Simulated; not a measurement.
# K2LiAlH6 (Fm-3m): relaxation of cell and ions in Python

What cell does K2LiAlH6 (Fm-3m) relax to? A script is to give a relaxation of cell and ions; the system is K2LiAlH6 (Fm-3m).

Computed with the Python package of the program. Level of theory: DFT PBEsol, plane waves, PAW.

## Step 1: The system

Symmetry: Fm-3m, No. 225, cubic system. The conventional cell has a = 7.761 Å, b = 7.761 Å, c = 7.761 Å, α = 90.00°, β = 90.00°, γ = 90.00°. K (site symmetry -43m) is surrounded by 12 H at 2.75 Å. Around Li (site symmetry m-3m) lie 6 H at 2.11 Å. Al (site symmetry m-3m) has 6 H at 1.77 Å as nearest neighbours. Around H (site symmetry 4mm) lie 1 Al at 1.77 Å and 1 Li at 2.11 Å.

The script holds or builds the structure itself.

## Step 2: The script

File vcrelax.py:

```python
"""Relax cell and ions of K2LiAlH6."""

import dft
from ase import Atoms
from ase.io import write
from ase.neighborlist import neighbor_list
import numpy as np

FUNCTIONAL = "pbesol"
OCCUPATIONS = "fixed"
KMESH = (6, 6, 6)
FORCE_TOL = 0.005

def edges_and_angles(cell):
    cell = np.asarray(cell)
    a, b, c = np.linalg.norm(cell, axis=1)
    cosines = cell[1] @ cell[2] / (b * c), cell[0] @ cell[2] / (a * c), cell[0] @ cell[1] / (a * b)
    return (a, b, c, *np.degrees(np.arccos(cosines)))

lattice = dft.Lattice.of(
    (0.0, 3.88034953, 3.88034953),
    (3.88034953, 0.0, 3.88034953),
    (3.88034953, 3.88034953, 0.0),
)
sites = [
    ("K", (0.75, 0.75, 0.75)),
    ("K", (0.25, 0.25, 0.25)),
    ("Li", (0.5, 0.5, 0.5)),
    ("Al", (0.0, 0.0, 0.0)),
    ("H", (0.77210736, 0.22789264, 0.22789264)),
    ("H", (0.77210736, 0.22789264, 0.77210736)),
    ("H", (0.22789264, 0.77210736, 0.77210736)),
    ("H", (0.22789264, 0.77210736, 0.22789264)),
    ("H", (0.22789264, 0.22789264, 0.77210736)),
    ("H", (0.77210736, 0.77210736, 0.22789264)),
]
cell = dft.Crystal(lattice=lattice)
for symbol, position in sites:
    cell = cell.atom(symbol, position)

# every cell quantity that the symmetry leaves free
base = (
    cell.calculation()
    .functional(FUNCTIONAL)
    .occupations(OCCUPATIONS)
    .kpoints(mesh=KMESH)
    .relax(force_tolerance=FORCE_TOL, max_steps=100, cell=True)
    .potential()
)
steps = []


def collect(event):
    if event["event"] == "relax_step":
        steps.append(event["data"])


out = base.session().plan().execute(on_event=collect)
summary = out.report
print("step   energy (eV)     max comp. (eV/A)   P (GPa)  SCF")
for s in steps:
    print(f"{s['step']:4d} {s['lagrangian_ev']:15.5f} {s['allowed_force_max_ev_ang']:12.4f} {s['pressure_gpa']:10.3f} {s['n_scf']:5d}")

first, last = steps[0], steps[-1]
symbols = [site.symbol for site in out.lattice.sites]
print(f"energy gained {first['lagrangian_ev'] - last['lagrangian_ev']:.4f} eV in {len(steps) - 1} steps")
for label, vectors in (("before", first["cell_ang"]), ("after", out.lattice.cell_ang)):
    print(label, "a b c (A) {:.4f} {:.4f} {:.4f}  angles {:.2f} {:.2f} {:.2f}".format(*edges_and_angles(vectors)), f" V = {abs(np.linalg.det(vectors)):.3f} A^3")
print("final stress xx yy zz (GPa, compression positive):", np.round(np.diag(summary["stress_gpa"]), 3) + 0.0)

final = Atoms(symbols, positions=last["positions_ang"], cell=out.lattice.cell_ang, pbc=True)
i, j, d = neighbor_list("ijd", final, 4.5)
print("neighbours within 1.2 times the shortest distance of each atom (A)")
for atom in range(len(final)):
    near = [m for m in np.argsort(d) if i[m] == atom]
    shell = [m for m in near if d[m] < 1.2 * d[near[0]]]
    print(f"{symbols[atom]}{atom} ({len(shell)}):", ", ".join(f"{symbols[j[m]]} {d[m]:.3f}" for m in shell))

print("relaxed fractional positions")
for site in out.lattice.sites:
    print(f"  {site.symbol:2s}", " ".join(f"{v % 1:8.5f}" for v in np.round(site.position_frac, 5)))

change = np.array(last["positions_ang"]) @ np.linalg.inv(last["cell_ang"]) - np.array(first["positions_ang"]) @ np.linalg.inv(first["cell_ang"])
moved = np.linalg.norm(change @ np.array(last["cell_ang"]), axis=1)
print("displacement within the cell, strain taken out (A):", " ".join(f"{s}:{d:.3f}" for s, d in zip(symbols, moved)))

relaxed = Atoms(symbols, positions=[site.position_ang for site in out.lattice.sites], cell=out.lattice.cell_ang, pbc=True)
write("relaxed.vasp", relaxed, format="vasp")

n_atoms = len(summary["lattice"]["sites"])
print("F =", round(summary["free_energy_ev"], 4), "eV for", n_atoms, "atoms")
print("E(sigma -> 0) =", round(summary["energy_sigma0_ev"], 4), "eV, TS =", round(summary["entropy_ts_ev"], 5), "eV")
print("closed by", summary["closed_by"], "after", summary["n_iterations"], "iterations")

v = out.potential()
line = v.v_es_ev.mean(axis=(0, 1))
print("planar mean of the electrostatic potential along the third grid axis (eV):")
print(np.round(line[:: max(len(line) // 12, 1)], 3))
```

## Step 3: Launch

On the command line:

```console
$ python vcrelax.py
```

Log:

```text
DeckWarning: basis.ecutwfc = 420 eV, auto-derived from the records' recommended cutoffs: set by K (normal level)
step   energy (eV)     max comp. (eV/A)   P (GPa)  SCF
   1     -3856.36014       0.1520     -0.134     6
   2     -3856.37238       0.0493      0.230     5
   3     -3856.37397       0.0017      0.008     5
   4     -3856.37285       0.0017     -0.003     5
energy gained 0.0127 eV in 3 steps
before a b c (A) 5.4876 5.4876 5.4876  angles 60.00 60.00 60.00  V = 116.854 A^3
after a b c (A) 5.4534 5.4534 5.4534  angles 60.00 60.00 60.00  V = 114.680 A^3
final stress xx yy zz (GPa, compression positive): [-0.003 -0.003 -0.003]
neighbours within 1.2 times the shortest distance of each atom (A)
K0 (12): H 2.731, H 2.731, H 2.731, H 2.731, H 2.731, H 2.731, H 2.731, H 2.731, H 2.731, H 2.731, H 2.731, H 2.731
K1 (12): H 2.731, H 2.731, H 2.731, H 2.731, H 2.731, H 2.731, H 2.731, H 2.731, H 2.731, H 2.731, H 2.731, H 2.731
Li2 (6): H 2.074, H 2.074, H 2.074, H 2.074, H 2.074, H 2.074
Al3 (6): H 1.783, H 1.783, H 1.783, H 1.783, H 1.783, H 1.783
H4 (2): Al 1.783, Li 2.074
H5 (2): Al 1.783, Li 2.074
H6 (2): Al 1.783, Li 2.074
H7 (2): Al 1.783, Li 2.074
H8 (2): Al 1.783, Li 2.074
H9 (2): Al 1.783, Li 2.074
relaxed fractional positions
  K   0.75000  0.75000  0.75000
  K   0.25000  0.25000  0.25000
  Li  0.50000  0.50000  0.50000
  Al  0.00000  0.00000  0.00000
  H   0.76886  0.23114  0.23114
  H   0.76886  0.23114  0.76886
  H   0.23114  0.76886  0.76886
  H   0.23114  0.76886  0.23114
  H   0.23114  0.23114  0.76886
  H   0.76886  0.76886  0.23114
displacement within the cell, strain taken out (A): K:0.000 K:0.000 Li:0.000 Al:0.000 H:0.025 H:0.025 H:0.025 H:0.025 H:0.025 H:0.025
F = -3856.3728 eV for 10 atoms
E(sigma -> 0) = -3856.3728 eV, TS = 0.0 eV
closed by deck_thresholds after 5 iterations
planar mean of the electrostatic potential along the third grid axis (eV):
[ 3.254  2.69   1.075 -0.838  1.093  3.044  3.702  3.709  3.386  2.01
 -0.611  0.246  2.226  3.204]
```

(Warnings from the package without file and line.)

It took 9.6 s on 1 thread of Arm Neoverse V2, shared host; peak memory 0.44 GiB.

File relaxed.vasp afterwards:

```text
K  Li Al H
 1.0000000000000000
    -0.0000000000000000    3.8561417694416091    3.8561417694416091
     3.8561417694416091   -0.0000000000000000    3.8561417694416091
     3.8561417694416091    3.8561417694416091    0.0000000000000000
 K   Li  Al  H
   2   1   1   6
Cartesian
  5.7842126541624141  5.7842126541624141  5.7842126541624141
  1.9280708847208046  1.9280708847208046  1.9280708847208046
  3.8561417694416091  3.8561417694416091  3.8561417694416091
 -0.0000000000000000  0.0000000000000000  0.0000000000000000
  1.7826027165019773  3.8561417694416091  3.8561417694416091
  3.8561417694416091  5.9296808223812407  3.8561417694416091
  5.9296808223812407  3.8561417694416091  3.8561417694416091
  3.8561417694416091  1.7826027165019773  3.8561417694416091
  3.8561417694416091  3.8561417694416091  1.7826027165019773
  3.8561417694416091  3.8561417694416091  5.9296808223812407
```

## Step 4: Size and end state of the run

The report of the run holds:

```csv
item,value
SCF cycles in all,21
k-points solved,16
plane waves,2229
bands,25
valence electrons,30
free energy (eV),-3856.37285
Fermi level (eV),3.133
"lowest empty less highest filled level on the mesh, by band count (eV)",2.329
pressure (GPa; positive when compressed),0.00
```

## Step 5: How the relaxation went

Relaxation path:

| step | energy from step 1 (eV/cell) | largest force component (eV/Å) | pressure (GPa) | volume (Å³) |
| --- | --- | --- | --- | --- |
| 1 | 0.0000 | 0.1520 | -0.13 | 116.85 |
| 2 | -0.0122 | 0.0493 | 0.23 | 113.41 |
| 3 | -0.0138 | 0.0017 | 0.01 | 114.68 |
| 4 | -0.0127 | 0.0017 | 0.00 | 114.68 |

Step 1 is the start. Step 4 repeats the geometry before it on a plane-wave basis chosen anew for that cell, so its energy need not be comparable with the rows above.

Lengths and angles in the start's conventional setting:

|  | before | after | change |
| --- | --- | --- | --- |
| a (Å) | 7.761 | 7.712 | -0.6 % |
| b (Å) | 7.761 | 7.712 | -0.6 % |
| c (Å) | 7.761 | 7.712 | -0.6 % |
| volume (Å³/atom) | 11.69 | 11.47 | -1.9 % |
| shortest distance (Å) | 1.769 | 1.783 | +0.8 % |
| space group (0.01 Å) | Fm-3m | Fm-3m | same |

The run keeps the 48 symmetry operations of the start, so it could not have lowered the symmetry.

## Step 6: The same input on the command line

Run from a file, the same calculation prints its log.

File input.yaml:

```yaml
crystal:
  lattice:
    - [0.0, 3.88034953, 3.88034953]
    - [3.88034953, 0.0, 3.88034953]
    - [3.88034953, 3.88034953, 0.0]
  atoms:
    - { symbol: K, position: [0.75, 0.75, 0.75] }
    - { symbol: K, position: [0.25, 0.25, 0.25] }
    - { symbol: Li, position: [0.5, 0.5, 0.5] }
    - { symbol: Al, position: [0.0, 0.0, 0.0] }
    - { symbol: H, position: [0.77210736, 0.22789264, 0.22789264] }
    - { symbol: H, position: [0.77210736, 0.22789264, 0.77210736] }
    - { symbol: H, position: [0.22789264, 0.77210736, 0.77210736] }
    - { symbol: H, position: [0.22789264, 0.77210736, 0.22789264] }
    - { symbol: H, position: [0.22789264, 0.22789264, 0.77210736] }
    - { symbol: H, position: [0.77210736, 0.77210736, 0.22789264] }
kpoints:
  mp_grid: { grid: [6, 6, 6] }
hamiltonian:
  xc: pbesol
scf:
  occupations: { method: fixed }
relax:
  f_tol: 0.005
  max_steps: 100
  cell: {}
output:
  write_potential: true
```

On the command line:

```console
$ dft run input.yaml --threads 1 --pin off --max-ram 3072MiB --backend cpu --events-out ev --progress --plain --runs-dir out
```

Log, cut to the lines that bear on the results:

```text
Warning: RAYON_NUM_THREADS=1 ignored (pool sized by the plan → 1); use --threads N
[...]
Pseudopotentials: kind: paw
Pseudopotential: K, paw, valence charge 9, recommended cutoff 420 eV (normal), K.paw
Pseudopotential: Li, paw, valence charge 3, recommended cutoff 420 eV (normal), Li.paw
Pseudopotential: Al, paw, valence charge 3, recommended cutoff 420 eV (normal), Al.paw
Pseudopotential: H, paw, valence charge 1, recommended cutoff 420 eV (normal), H.paw
Functional definition: PBEsol
[...]
Crystal: 10 atoms, lattice volume = 116.854 Å³
Basis set: ecut = 420 eV, 2277 PW (Γ), exchange–correlation on 80×80×80 points (8 copies of the dense FFT grid, shifted against one another)
Bands: 25, of which v1, the nominal top of the filled ones, is band 15 counted from 1 (14 counted from 0)
Symmetry: 48 space group operations
Space group: Fm-3m (ITA 225), of the structure as read, at distance tolerance 4.9e-5 Å
[...]
  cell:  # Å, volume = 114.6803 Å³
    - [-1.019074406579118e-34, 3.856141769441609, 3.856141769441609]
    - [3.856141769441609, -9.426438260856841e-34, 3.856141769441609]
    - [3.856141769441609, 3.856141769441609, 7.643058049343385e-35]
  atoms:
    - { symbol: K, position: [0.7500000000000001, 0.7500000000000001, 0.7500000000000001] }
    - { symbol: K, position: [0.25, 0.25, 0.25] }
    - { symbol: Li, position: [0.5, 0.5, 0.5] }
    - { symbol: Al, position: [2.6823204392777625e-19, -8.94106813092591e-20, -4.4705340654629764e-20] }
    - { symbol: H, position: [0.7688618802051839, 0.23113811979481608, 0.23113811979481613] }
    - { symbol: H, position: [0.7688618802051839, 0.23113811979481613, 0.7688618802051839] }
    - { symbol: H, position: [0.23113811979481613, 0.7688618802051839, 0.7688618802051839] }
    - { symbol: H, position: [0.23113811979481608, 0.7688618802051839, 0.23113811979481613] }
    - { symbol: H, position: [0.23113811979481608, 0.23113811979481608, 0.7688618802051839] }
    - { symbol: H, position: [0.7688618802051839, 0.7688618802051839, 0.23113811979481613] }
```

Wall time 12 s (1 thread of Arm Neoverse V2, shared host); peak memory 0.37 GiB.

Script and command line differ by 0.000 meV in the energy.

## Step 7: Results

| quantity | value |
| --- | --- |
| free energy | -3856.3728 eV (-385.6373 eV/atom) |
| moves of the relaxation | 2 |
| energy gained (ahead of the last change of basis) | 1.4 meV/atom |
| last largest force component | 0.0017 eV/Å |
| relaxed conventional cell | a = 7.712 Å, b = 7.712 Å, c = 7.712 Å, α = 90.00°, β = 90.00°, γ = 90.00° |
| space group at the end | Fm-3m |

The volume shrank by 1.9 % over 2 moves, and the space group stayed Fm-3m. Notes:
- A total without «per atom» is that of the cell as typed.
- With fixed filling the reported Fermi level is the top filled level among the k-points of the SCF.
- Energies along a relaxation are free energies. Rows at an unchanged volume are solved on a plane-wave basis chosen afresh for that cell, so the energy jumps there and such rows are no steps of the walk.
- This cell is a computed structure, which may not be the phase found in nature.
